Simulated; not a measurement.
**CH5BFN: single points with varied inputs**

Aim: run CH5BFN under a spread of inputs, and see what each costs and gives.

The runs use an electronic-structure code, Gaussian basis; the settings change from run to run.

### Step 1. The relaxed structure

The geometry comes from an earlier relaxation with PBE0-D4 in a triple-zeta def2 set; it is a stationary point, not always the lowest conformer.

SMILES `NCBF`, 9 atoms, charge 0, spin multiplicity 1.

Atoms are counted from 1 here; the program's logs count them from 0.

Bond lengths: N1–C2 1.448 Å, N1–H5 1.010 Å, N1–H6 1.011 Å, C2–B3 1.555 Å, C2–H7 1.111 Å, C2–H8 1.099 Å, B3–F4 1.326 Å, B3–H9 1.200 Å. Angles: C2–N1–H5 112.1°, C2–N1–H6 111.5°, H5–N1–H6 108.1°, N1–C2–B3 115.4°, N1–C2–H7 115.1°, N1–C2–H8 110.3°, B3–C2–H7 104.1°, B3–C2–H8 107.4°, H7–C2–H8 103.7°, C2–B3–F4 120.2°, C2–B3–H9 122.7°, F4–B3–H9 117.1°.

### Step 2. CAM-B3LYP/pcseg-2

Options: charge +1, multiplicity 2, density fitting with cc-pVTZ-jkfit, D4 dispersion.

Contents of in.yaml:

```yaml
crystal:
  periodic: [false, false, false]
  atoms:
    - {symbol: N, position_ang: [-0.618926, 0.707667, -0.943609]}
    - {symbol: C, position_ang: [0.263050, -0.282224, -0.360225]}
    - {symbol: B, position_ang: [0.059918, -0.543982, 1.158712]}
    - {symbol: F, position_ang: [-0.702873, 0.267449, 1.878401]}
    - {symbol: H, position_ang: [-0.275449, 1.047789, -1.830621]}
    - {symbol: H, position_ang: [-0.742571, 1.501380, -0.330240]}
    - {symbol: H, position_ang: [1.347001, -0.059373, -0.453039]}
    - {symbol: H, position_ang: [0.150972, -1.245727, -0.877213]}
    - {symbol: H, position_ang: [0.607277, -1.439279, 1.740733]}
basis:
  gaussian: {orbitals: pcseg-2, fitting: {mean_field: cc-pVTZ-jkfit}}
total_charge: 1
magnetization: {spin_polarized: true, initial_magnetization: 1}
hamiltonian: {xc: {name: CAM-B3LYP}, dispersion: d4}
output: {forces: true}
```

The run is started by

```sh
$ dft run in.yaml --threads 2 --pin off --events-out ev --progress --plain --max-ram 4352MiB
```

The log of the run, shortened:

```text
Functional definition: CAM-B3LYP
  name "CAM-B3LYP"
  cite "Yanai, Tew & Handy, Chem. Phys. Lett. 393, 51 (2004) doi:10.1016/j.cplett.2004.06.011"
  cite "Iikura, Tsuneda, Yanai & Hirao, J. Chem. Phys. 115, 3540 (2001) doi:10.1063/1.1383587"
  cite "Becke, Phys. Rev. A 38, 3098 (1988) doi:10.1103/PhysRevA.38.3098"
  cite "Lee, Yang & Parr, Phys. Rev. B 37, 785 (1988) doi:10.1103/PhysRevB.37.785"
  cite "Vosko, Wilk & Nusair, Can. J. Phys. 58, 1200 (1980) doi:10.1139/p80-159"
[...]
  # Exact exchange under (alpha + beta erf(omega r))/r, Becke's under what is left of 1/r.
[...]
466 factors; integrals over basis functions are off by at most 7.9e-1 eV
466 factors; integrals over basis functions are off by at most 1.0e-5 eV
[...]
mean field -5993.41090045 eV, -220.2537881115 hartree, gradient 4.4e-5 eV, S^2 0.754616; 2 other end points of the search recorded, 0 dependent functions left out
[...]
reference -5993.41101274 eV, -220.2537922383 hartree; 16, 15 occupied and 174, 175 virtual orbitals, 466 factors
Total energy: -5993.49062622 eV, -220.2567179797 hartree
Atom 0 at    -0.618926     0.707667    -0.943609 Å, force     3.776837     0.303365     0.800710 eV/Å
Atom 1 at     0.263050    -0.282224    -0.360225 Å, force    -1.512817    -0.896756     0.003008 eV/Å
Atom 2 at     0.059918    -0.543982     1.158712 Å, force    -0.324731    -0.119904     2.081868 eV/Å
Atom 3 at    -0.702873     0.267449     1.878401 Å, force     0.331329    -0.230964    -0.828238 eV/Å
Atom 4 at    -0.275449     1.047789    -1.830621 Å, force    -0.909718    -0.266751    -1.234737 eV/Å
Atom 5 at    -0.742571     1.501380    -0.330240 Å, force    -1.278923     0.299462     0.548178 eV/Å
Atom 6 at     1.347001    -0.059373    -0.453039 Å, force    -0.170249     0.490099    -0.567895 eV/Å
Atom 7 at     0.150972    -1.245727    -0.877213 Å, force     0.183254     0.194115    -0.379863 eV/Å
Atom 8 at     0.607277    -1.439279     1.740733 Å, force    -0.094981     0.227334    -0.423032 eV/Å
Dipole moment:     0.278757     0.284755    -1.163147 e Å
```

It took 7 s on 2 threads of Arm Neoverse V1, shared host; peak memory 0.41 GiB.

Largest force 3.873 eV/Å, ⟨S²⟩ 0.755.

### Step 3. BHLYP/def2-SVP

Options: charge +1, multiplicity 2, restricted open-shell orbitals, atoms shaken by 0.03 Å, density fitting with cc-pVTZ-jkfit.

Contents of in.yaml:

```yaml
crystal:
  periodic: [false, false, false]
  atoms:
    - {symbol: N, position_ang: [-0.565434, 0.751819, -0.948489]}
    - {symbol: C, position_ang: [0.258906, -0.246359, -0.317821]}
    - {symbol: B, position_ang: [0.022024, -0.516825, 1.115445]}
    - {symbol: F, position_ang: [-0.695371, 0.279650, 1.896168]}
    - {symbol: H, position_ang: [-0.273175, 1.027694, -1.846940]}
    - {symbol: H, position_ang: [-0.718919, 1.514836, -0.326834]}
    - {symbol: H, position_ang: [1.385140, -0.057825, -0.381639]}
    - {symbol: H, position_ang: [0.140090, -1.224927, -0.896106]}
    - {symbol: H, position_ang: [0.594761, -1.456463, 1.720757]}
basis:
  gaussian: {orbitals: def2-SVP, fitting: {mean_field: cc-pVTZ-jkfit}}
total_charge: 1
magnetization: {spin_polarized: false, initial_magnetization: 1}
hamiltonian: {xc: {name: BHLYP}}
```

The command is unchanged.

The log of the run:

```text
Functional definition: BHLYP
  name "BHLYP"
  cite "Becke, J. Chem. Phys. 98, 1372 (1993) doi:10.1063/1.464304"
  cite "Becke, Phys. Rev. A 38, 3098 (1988) doi:10.1103/PhysRevA.38.3098"
  cite "Lee, Yang & Parr, Phys. Rev. B 37, 785 (1988) doi:10.1103/PhysRevB.37.785"
  parameter a = 0.5
  exchange = (1 - a)*b88_x + a*exact_x
  correlation = lyp_c
466 factors; integrals over basis functions are off by at most 1.1e-1 eV
mean field evaluation 1: about -5979.1185 eV, gradient 5.8e1 eV
mean field evaluation 2: about -5979.1177 eV, gradient 5.8e1 eV
mean field evaluation 4: about -5985.6170 eV, gradient 7.4e0 eV
mean field evaluation 8: about -5985.7693 eV, gradient 2.2e-1 eV
mean field evaluation 16: about -5985.7704 eV, gradient 3.9e-5 eV
mean field -5985.77036285 eV, -219.9730035340 hartree, gradient 1.9e-5 eV, S^2 0.750000; 0 other end points of the search recorded, 0 dependent functions left out
reference -5985.77049830 eV, -219.9730085114 hartree; 16, 15 occupied and 65, 66 virtual orbitals, 466 factors
Total energy: -5985.77049830 eV, -219.9730085114 hartree
```

Run time: 1.6 s. Hardware: 2 threads of Arm Neoverse V1, shared host.

### Step 4. B3LYP/def2-mTZVP

This run has relativity set to scalar.

Contents of in.yaml:

```yaml
crystal:
  periodic: [false, false, false]
  atoms:
    - {symbol: N, position_ang: [-0.618926, 0.707667, -0.943609]}
    - {symbol: C, position_ang: [0.263050, -0.282224, -0.360225]}
    - {symbol: B, position_ang: [0.059918, -0.543982, 1.158712]}
    - {symbol: F, position_ang: [-0.702873, 0.267449, 1.878401]}
    - {symbol: H, position_ang: [-0.275449, 1.047789, -1.830621]}
    - {symbol: H, position_ang: [-0.742571, 1.501380, -0.330240]}
    - {symbol: H, position_ang: [1.347001, -0.059373, -0.453039]}
    - {symbol: H, position_ang: [0.150972, -1.245727, -0.877213]}
    - {symbol: H, position_ang: [0.607277, -1.439279, 1.740733]}
basis:
  gaussian: {orbitals: def2-mTZVP}
hamiltonian: {xc: {name: B3LYP}, pseudopotentials: {relativity: scalar}}
```

Same command.

The log of the run:

```text
Functional definition: B3LYP
  name "B3LYP"
  cite "Stephens, Devlin, Chabalowski & Frisch, J. Phys. Chem. 98, 11623 (1994) doi:10.1021/j100096a001"
  cite "Becke, Phys. Rev. A 38, 3098 (1988) doi:10.1103/PhysRevA.38.3098"
  cite "Lee, Yang & Parr, Phys. Rev. B 37, 785 (1988) doi:10.1103/PhysRevB.37.785"
  cite "Vosko, Wilk & Nusair, Can. J. Phys. 58, 1200 (1980) doi:10.1139/p80-159"
  parameter a0 = 0.2
  parameter ax = 0.72
  parameter ac = 0.81
  exchange = (1 - a0 - ax)*slater_x + ax*b88_x + a0*exact_x
  correlation = (1 - ac)*vwn_rpa_c + ac*lyp_c
859 factors; their error is unknown
mean field evaluation 1: about -6000.1367 eV, gradient 6.6e1 eV
mean field evaluation 2: about -5991.0929 eV, gradient 9.2e1 eV
mean field evaluation 4: about -6008.7201 eV, gradient 4.4e0 eV
mean field evaluation 8: about -6008.7396 eV, gradient 2.9e-1 eV
mean field -6008.73976347 eV, -220.8171134374 hartree, gradient 4.8e-5 eV, S^2 0.000000; 0 other end points of the search recorded, 0 dependent functions left out
reference -6008.74000221 eV, -220.8171222108 hartree; 16, 16 occupied and 75, 75 virtual orbitals, 859 factors
Total energy: -6008.74000221 eV, -220.8171222108 hartree
Relativity: scalar
```

Run time: 1.1 s. Hardware: 2 threads of Arm Neoverse V1, shared host.

### Step 5. PBE/6-31++G**

Set apart from the defaults: atoms shaken by 0.15 Å, D3(BJ) dispersion.

Contents of in.yaml:

```yaml
crystal:
  periodic: [false, false, false]
  atoms:
    - {symbol: N, position_ang: [-0.572054, 0.322868, -0.984924]}
    - {symbol: C, position_ang: [0.161093, -0.375684, -0.257841]}
    - {symbol: B, position_ang: [-0.286759, -0.596291, 1.193536]}
    - {symbol: F, position_ang: [-0.853983, 0.255092, 1.780566]}
    - {symbol: H, position_ang: [-0.410594, 1.025623, -1.732513]}
    - {symbol: H, position_ang: [-0.747953, 1.640688, -0.408152]}
    - {symbol: H, position_ang: [1.465561, 0.035550, -0.322395]}
    - {symbol: H, position_ang: [0.114497, -1.345085, -0.849071]}
    - {symbol: H, position_ang: [0.688912, -1.294784, 1.808394]}
basis:
  gaussian: {orbitals: "6-31++G**"}
hamiltonian: {xc: {name: PBE}, dispersion: d3bj}
output: {forces: true}
```

Launched as before.

The log of the run, shortened:

```text
Functional definition: PBE
  name "PBE"
  cite "Perdew, Burke & Ernzerhof, Phys. Rev. Lett. 77, 3865 (1996) doi:10.1103/PhysRevLett.77.3865"
  parent pbe
[...]
1035 factors; their error is unknown
[...]
mean field -5990.80058784 eV, -220.1578608928 hartree, gradient 2.8e-5 eV, S^2 0.000000; 0 other end points of the search recorded, 0 dependent functions left out
[...]
reference -5990.80066793 eV, -220.1578638360 hartree; 16, 16 occupied and 90, 90 virtual orbitals, 1035 factors
Total energy: -5990.94774825 eV, -220.1632689379 hartree
Atom 0 at    -0.572054     0.322868    -0.984924 Å, force    -8.102364    11.770313    -4.235874 eV/Å
Atom 1 at     0.161093    -0.375684    -0.257841 Å, force     7.466364    -4.840428     1.233403 eV/Å
Atom 2 at    -0.286759    -0.596291     1.193536 Å, force     9.131844    -7.114253    -2.766110 eV/Å
Atom 3 at    -0.853983     0.255092     1.780566 Å, force    -5.985172     6.922163     5.236471 eV/Å
Atom 4 at    -0.410594     1.025623    -1.732513 Å, force     1.084043    -1.884141    -0.536382 eV/Å
Atom 5 at    -0.747953     1.640688    -0.408152 Å, force    -0.103057    -3.339174    -0.428884 eV/Å
Atom 6 at     1.465561     0.035550    -0.322395 Å, force    -2.400315    -1.490582     0.981170 eV/Å
Atom 7 at     0.114497    -1.345085    -0.849071 Å, force     0.928522    -0.252332     0.842286 eV/Å
Atom 8 at     0.688912    -1.294784     1.808394 Å, force    -2.019863     0.228434    -0.326081 eV/Å
Dipole moment:     0.019502     0.125568    -0.219074 e Å
```

Wall time 1.6 s (2 threads of Arm Neoverse V1, shared host).

Largest force 14.904 eV/Å, dipole 1.22 D.

### Step 6. B3LYP/def2-SVP

Set apart from the defaults: unrestricted orbitals, a grid of angular degree 11, D3(BJ) dispersion.

Contents of in.yaml:

```yaml
crystal:
  periodic: [false, false, false]
  atoms:
    - {symbol: N, position_ang: [-0.618926, 0.707667, -0.943609]}
    - {symbol: C, position_ang: [0.263050, -0.282224, -0.360225]}
    - {symbol: B, position_ang: [0.059918, -0.543982, 1.158712]}
    - {symbol: F, position_ang: [-0.702873, 0.267449, 1.878401]}
    - {symbol: H, position_ang: [-0.275449, 1.047789, -1.830621]}
    - {symbol: H, position_ang: [-0.742571, 1.501380, -0.330240]}
    - {symbol: H, position_ang: [1.347001, -0.059373, -0.453039]}
    - {symbol: H, position_ang: [0.150972, -1.245727, -0.877213]}
    - {symbol: H, position_ang: [0.607277, -1.439279, 1.740733]}
basis:
  gaussian: {orbitals: def2-SVP, final_grid: {core_spheres: 5, valence_spheres: 4, degree: 11}}
magnetization: {spin_polarized: true, initial_magnetization: 0}
hamiltonian: {xc: {name: B3LYP}, dispersion: d3bj}
```

The command is unchanged.

The log of the run, shortened:

```text
Functional definition: B3LYP
  name "B3LYP"
  cite "Stephens, Devlin, Chabalowski & Frisch, J. Phys. Chem. 98, 11623 (1994) doi:10.1021/j100096a001"
  cite "Becke, Phys. Rev. A 38, 3098 (1988) doi:10.1103/PhysRevA.38.3098"
  cite "Lee, Yang & Parr, Phys. Rev. B 37, 785 (1988) doi:10.1103/PhysRevB.37.785"
  cite "Vosko, Wilk & Nusair, Can. J. Phys. 58, 1200 (1980) doi:10.1139/p80-159"
[...]
922 factors; their error is unknown
[...]
mean field -5998.43575168 eV, -220.4384479884 hartree, gradient 5.3e-5 eV, S^2 0.000000; 0 other end points of the search recorded, 0 dependent functions left out
reference -5998.43588750 eV, -220.4384529798 hartree; 16, 16 occupied and 65, 65 virtual orbitals, 922 factors
Total energy: -5998.65483996 eV, -220.4464993343 hartree
```

Run time: 0.9 s. Hardware: 2 threads of Arm Neoverse V1, shared host.

⟨S²⟩ 0.000.

(Part 1 of 2 ends here.)
